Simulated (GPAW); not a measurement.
# MnGe2 (I4/mcm) in GPAW: further runs, part 2 of 2

GPAW 26.7.0.

## Step 3: Band structure, LDA, collinear spin, ferromagnetic start

The input, run.py:

```python
from ase import Atoms
from ase.dft.bandgap import bandgap
from ase.io import write
from ase.units import GPa
from gpaw import GPAW, PW

atoms = Atoms(['Ge', 'Ge', 'Ge', 'Ge', 'Mn', 'Mn'],
              cell=[[-2.99733483, 2.99733483, 2.50025332],
                    [2.99733483, -2.99733483, 2.50025332],
                    [2.99733483, 2.99733483, -2.50025332]],
              scaled_positions=[[0.341449185, 0.841449185, 0.18289837],
                                [0.841449185, 0.658550815, 0.5],
                                [0.158550815, 0.341449185, 0.5],
                                [0.658550815, 0.158550815, 0.81710163],
                                [0.25, 0.25, 0.0],
                                [0.75, 0.75, 0.0]],
              pbc=True)
atoms.set_initial_magnetic_moments([0.0, 0.0, 0.0, 0.0, 4.0, 4.0])

calc = GPAW(mode=PW(600),
            xc='LDA',
            kpts={'size': (5, 5, 5), 'gamma': True},
            occupations={'name': 'fermi-dirac', 'width': 0.05},
            nbands=42,
            convergence={'density': 1e-05, 'energy': 1e-05},
            maxiter=150,
            txt='gpaw.txt')
atoms.calc = calc
energy = atoms.get_potential_energy()
forces = atoms.get_forces()
stress = atoms.get_stress()
calc.write('gs.gpw')
write('result.traj', atoms)
print(f'Energy: {energy:.6f} eV')
print('Forces (eV/A):')
print(forces.round(4))
print('Stress (GPa):', (stress / GPa).round(3))
print('Moments:', calc.get_magnetic_moments().round(3))
print('Fermi level:', round(calc.get_fermi_level(), 4), 'eV')
print(f'Gap: {bandgap(calc)[0]:.4f} eV, direct: {bandgap(calc, direct=True)[0]:.4f} eV')

path = atoms.cell.bandpath('GXMGZPNZ1M,XP', npoints=100, eps=1e-4)
bs_calc = calc.fixed_density(kpts=path, symmetry='off', nbands=62,
                             convergence={'bands': 'CBM+6.0', 'eigenstates': 1e-6}, txt='bands.txt')
bs = bs_calc.band_structure()
bs.write('bs.json')
print(f'Gap on the path: {bandgap(bs_calc)[0]:.4f} eV')
```

Potentials or basis: the program's PAW data sets (release 1.2.1) made for this functional, pw.

On the command line:

```
> OMP_NUM_THREADS=1 python run.py
```

gpaw.txt:

```text
__  _  _
 | _ |_)|_||  |
 |__||  | ||/\| - 26.7.0

Input parameters:
  mode=PW(ecut=600.0),
  convergence={'density': 1e-05, 'energy': 1e-05},
  kpts=MonkhorstPack(size=(5, 5, 5), gamma=True),
  maxiter=150,
  nbands=42,
  occupations=Occupations(name='fermi-dirac', width=0.05),
  xc=XC(name='LDA')

Diagonalizing LCAO Hamiltonian
Converting LCAO to pw mode

        Mn Ge

            Ge
        Mn  Ge
             Ge

Atoms  # Å, Bohr magnetons
|   | symbol |        x |         y |         z |    initial magnetic moments |
|---|--------|----------|-----------|-----------|-----------------------------|
| 0 |     Ge | 2.046875 | -0.950460 |  2.500253 | ( 0.0000,  0.0000,  0.0000) |
| 1 |     Ge | 0.950460 |  2.046875 |  2.500253 | ( 0.0000,  0.0000,  0.0000) |
| 2 |     Ge | 2.046875 |  0.950460 |  0.000000 | ( 0.0000,  0.0000,  0.0000) |
| 3 |     Ge | 0.950460 |  3.947795 | -0.000000 | ( 0.0000,  0.0000,  0.0000) |
| 4 |     Mn | 0.000000 |  0.000000 |  1.250127 | ( 0.0000,  0.0000,  4.0000) |
| 5 |     Mn | 0.000000 |  0.000000 |  3.750380 | ( 0.0000,  0.0000,  4.0000) |

Unit cell  # Å
| periodic |         x |         y |         z |  lengths |     angles |
|----------|-----------|-----------|-----------|----------|------------|
|      yes | -2.997335 |  2.997335 |  2.500253 | 4.921311 | 104.958003 |
|      yes |  2.997335 | -2.997335 |  2.500253 | 4.921311 | 104.958003 |
|      yes |  2.997335 |  2.997335 | -2.500253 | 4.921311 | 118.932445 |

Number of symmetries: 8
Symmetry operations  # r_c * U_cc + t_c -> r_c
|   | kind |            matrix            |
[... 164 lines left out ...]
  Zero:              0.383806
  External:          0.000000
  Xc:              -48.674057
  Entropy:          -0.036246
  Spinorbit:         0.000000
  ----------------------------
  Free energy:     -42.925160
  Extrapolated:    -42.907037

dipole moment: (-13.585213, -13.585213, 11.332853)  # |e|*Ang

Total magnetic moment: (0.000000, 0.000000, 2.666153)

Local magnetic moments
|        x |        y |         z |
|----------|----------|-----------|
| 0.000000 | 0.000000 | -0.039022 |  # Ge   0
| 0.000000 | 0.000000 | -0.039022 |  # Ge   1
| 0.000000 | 0.000000 | -0.039022 |  # Ge   2
| 0.000000 | 0.000000 | -0.039022 |  # Ge   3
| 0.000000 | 0.000000 |  1.465405 |  # Mn   4
| 0.000000 | 0.000000 |  1.465405 |  # Mn   5

Fermi level: 8.965
Eigenvalues  # (at kpt = [0.000, 0.000, 0.000])
| band index |      eig [eV] | occ [0-1] |      eig [eV] | occ [0-1] |
|------------|---------------|-----------|---------------|-----------|
|          0 |       -69.896 |     1.000 |       -68.320 |     1.000 |
|        ... |               |           |               |           |
|         16 |         6.123 |     1.000 |         6.475 |     1.000 |
|         17 |         6.702 |     1.000 |         6.811 |     1.000 |
|         18 |         6.804 |     1.000 |         6.811 |     1.000 |
|         19 |         6.804 |     1.000 |         7.461 |     1.000 |
|         20 |         7.363 |     1.000 |         7.536 |     1.000 |
|         21 |         7.382 |     1.000 |         7.892 |     1.000 |
[... 8 lines left out ...]
|         30 |        14.036 |     0.000 |        14.363 |     0.000 |
|         31 |        14.317 |     0.000 |        14.363 |     0.000 |
|        ... |               |           |               |           |
|         41 |        24.109 |     0.000 |        24.062 |     0.000 |

No gap
No difference between direct/indirect transitions

Forces  # eV/Ang
|        x |        y |        z |
|----------|----------|----------|
|  0.04217 |  0.04217 | -0.00000 |  # Ge   0
| -0.04217 |  0.04217 |  0.00000 |  # Ge   1
|  0.04217 | -0.04217 |  0.00000 |  # Ge   2
| -0.04217 | -0.04217 |  0.00000 |  # Ge   3
| -0.00000 |  0.00000 | -0.00000 |  # Mn   4
| -0.00000 |  0.00000 |  0.00000 |  # Mn   5

Stress tensor  # eV/Ang^3
|        x |        y |        z |
|----------|----------|----------|
| 0.075356 | 0.000000 | 0.000000 |
| 0.000000 | 0.075356 | 0.000000 |
| 0.000000 | 0.000000 | 0.064549 |

# Writing to gs.gpw (mode='')
```

bands.txt:

```text
Diagonalizing LCAO Hamiltonian
Converting LCAO to pw mode
convergence criteria:
- Maximum integral of absolute [eigenst]ate change: 1e-06 eV^2 / valence electron
maximum number of iterations: 150

SCF iterations
|iter     | |      energy | eigst |  dens |  magmom |
|---------|-|-------------|-------|-------|---------|
|iter:   1| |             | +0.97 |       |  +2.6662|
[... 107 lines left out ...]
         [ 0.11363636,  0.11363636,  0.38636364],
         [ 0.13636364,  0.13636364,  0.36363636],
         [ 0.15909091,  0.15909091,  0.34090909],
         [ 0.18181818,  0.18181818,  0.31818182],
         [ 0.20454545,  0.20454545,  0.29545455],
         [ 0.22727273,  0.22727273,  0.27272727],
         [ 0.25      ,  0.25      ,  0.25      ]])),
  maxiter=150,
  nbands=62,
  occupations=Occupations(name='fermi-dirac', width=0.05),
  symmetry=Symmetry(point_group=False, time_reversal=False),
  xc=XC(name='LDA')
```

Wall time 7.9 min (1 thread of Arm Neoverse V2, shared host); peak memory 1 GiB.

Results:

| Item | Value |
| --- | --- |
| Free energy | -42.9252 eV |
| Pressure | -11.5 GPa |
| Largest force | 0.060 eV/Å |
| Band gap along the path | none (metal or under the smearing width) |
| Net moment | 2.67 μB per cell |
| Site moments | Ge -0.04; Mn +1.47 μB |

Forces on the atoms (eV/Å):
```
Ge   0.042  0.042  0.000
Ge  -0.042  0.042  0.000
Ge   0.042 -0.042  0.000
Ge  -0.042 -0.042  0.000
Mn   0.000  0.000  0.000
Mn   0.000  0.000  0.000
```

Levels at the corners of the path, in eV from the Fermi level:
Spin up:
| point | band 22 | band 23 | band 24 | band 25 | band 26 | band 27 |
| --- | --- | --- | --- | --- | --- | --- |
| Γ | -1.58 | -0.92 | -0.59 | -0.15 | -0.15 | 0.74 |
| X | -1.32 | -0.87 | -0.27 | -0.15 | 1.29 | 1.61 |
| M | -0.26 | -0.26 | -0.07 | 1.35 | 1.66 | 2.99 |
| Γ | -1.58 | -0.92 | -0.59 | -0.15 | -0.15 | 0.74 |
| Z | -0.37 | -0.37 | 0.28 | 1.11 | 1.31 | 1.75 |
| P | -1.33 | -0.69 | -0.69 | 1.25 | 1.25 | 1.86 |
| N | -0.98 | -0.47 | -0.47 | 0.74 | 0.74 | 2.08 |
| Z1 | -0.37 | -0.37 | 0.28 | 1.11 | 1.31 | 1.75 |
| M | -0.26 | -0.26 | -0.07 | 1.35 | 1.66 | 2.99 |
| X | -1.32 | -0.87 | -0.27 | -0.15 | 1.29 | 1.61 |
| P | -1.33 | -0.69 | -0.69 | 1.25 | 1.25 | 1.86 |
Spin down:
| point | band 19 | band 20 | band 21 | band 22 | band 23 | band 24 | band 25 | band 26 |
| --- | --- | --- | --- | --- | --- | --- | --- | --- |
| Γ | -2.15 | -1.50 | -1.43 | -1.07 | 0.26 | 0.31 | 1.37 | 1.37 |
| X | -1.68 | -1.22 | -0.61 | -0.39 | 0.28 | 1.19 | 1.37 | 2.08 |
| M | -0.75 | -0.36 | 0.22 | 0.54 | 1.19 | 1.19 | 1.69 | 2.43 |
| Γ | -2.15 | -1.50 | -1.43 | -1.07 | 0.26 | 0.31 | 1.37 | 1.37 |
| Z | -0.72 | 0.14 | 0.20 | 0.78 | 1.04 | 1.04 | 1.22 | 2.14 |
| P | -1.40 | -1.40 | -0.32 | -0.32 | 0.00 | 0.00 | 2.09 | 2.09 |
| N | -0.96 | -0.96 | 0.02 | 0.02 | 0.71 | 0.71 | 1.41 | 1.41 |
| Z1 | -0.72 | 0.14 | 0.20 | 0.78 | 1.04 | 1.04 | 1.22 | 2.14 |
| M | -0.75 | -0.36 | 0.22 | 0.54 | 1.19 | 1.19 | 1.69 | 2.43 |
| X | -1.68 | -1.22 | -0.61 | -0.39 | 0.28 | 1.19 | 1.37 | 2.08 |
| P | -1.40 | -1.40 | -0.32 | -0.32 | 0.00 | 0.00 | 2.09 | 2.09 |

## Step 4: For comparison

An earlier run on the cell as given: functional PBEsol; potentials or basis PAW data sets generated in the run's folder for this functional; cutoff 600 eV; basis pw; k mesh 7 × 7 × 7; occupations fermi-dirac, width 0.05 eV; collinear spin, ferromagnetic start; starting moments [0.0, 0.0, 0.0, 0.0, 4.0, 4.0] μB.

* Pressure: -6.6 GPa
* Largest force: 0.056 eV/Å
* Band gap on the k mesh: none (metal or under the smearing width)
* Net moment: 3.18 μB per cell
* Site moments: Ge -0.04; Mn +1.74 μB

## Step 5: The runs side by side

```csv
task,level,potentials or basis,k mesh,band path,band points,pressure (GPa),moment (μB),largest force (eV/Å)
band structure,PBEsol,"PAW data sets generated in the run's folder for this functional, pw",5 × 5 × 5,"GXMGZPNZ1M,XP",100,-6.7,3.12,0.07
band structure,LDA,"the program's PAW data sets (release 1.2.1) made for this functional, pw",5 × 5 × 5,"GXMGZPNZ1M,XP",100,-11.5,2.67,0.06
single point,PBEsol,"PAW data sets generated in the run's folder for this functional, pw",7 × 7 × 7,-,-,-6.6,3.18,0.06
```

Alike in all rows: spin collinear, ferromagnetic start; cell as given; cutoff (eV) 600; smearing fermi-dirac 0.05 eV.

Absolute energies hang on the potentials; compare differences alone.
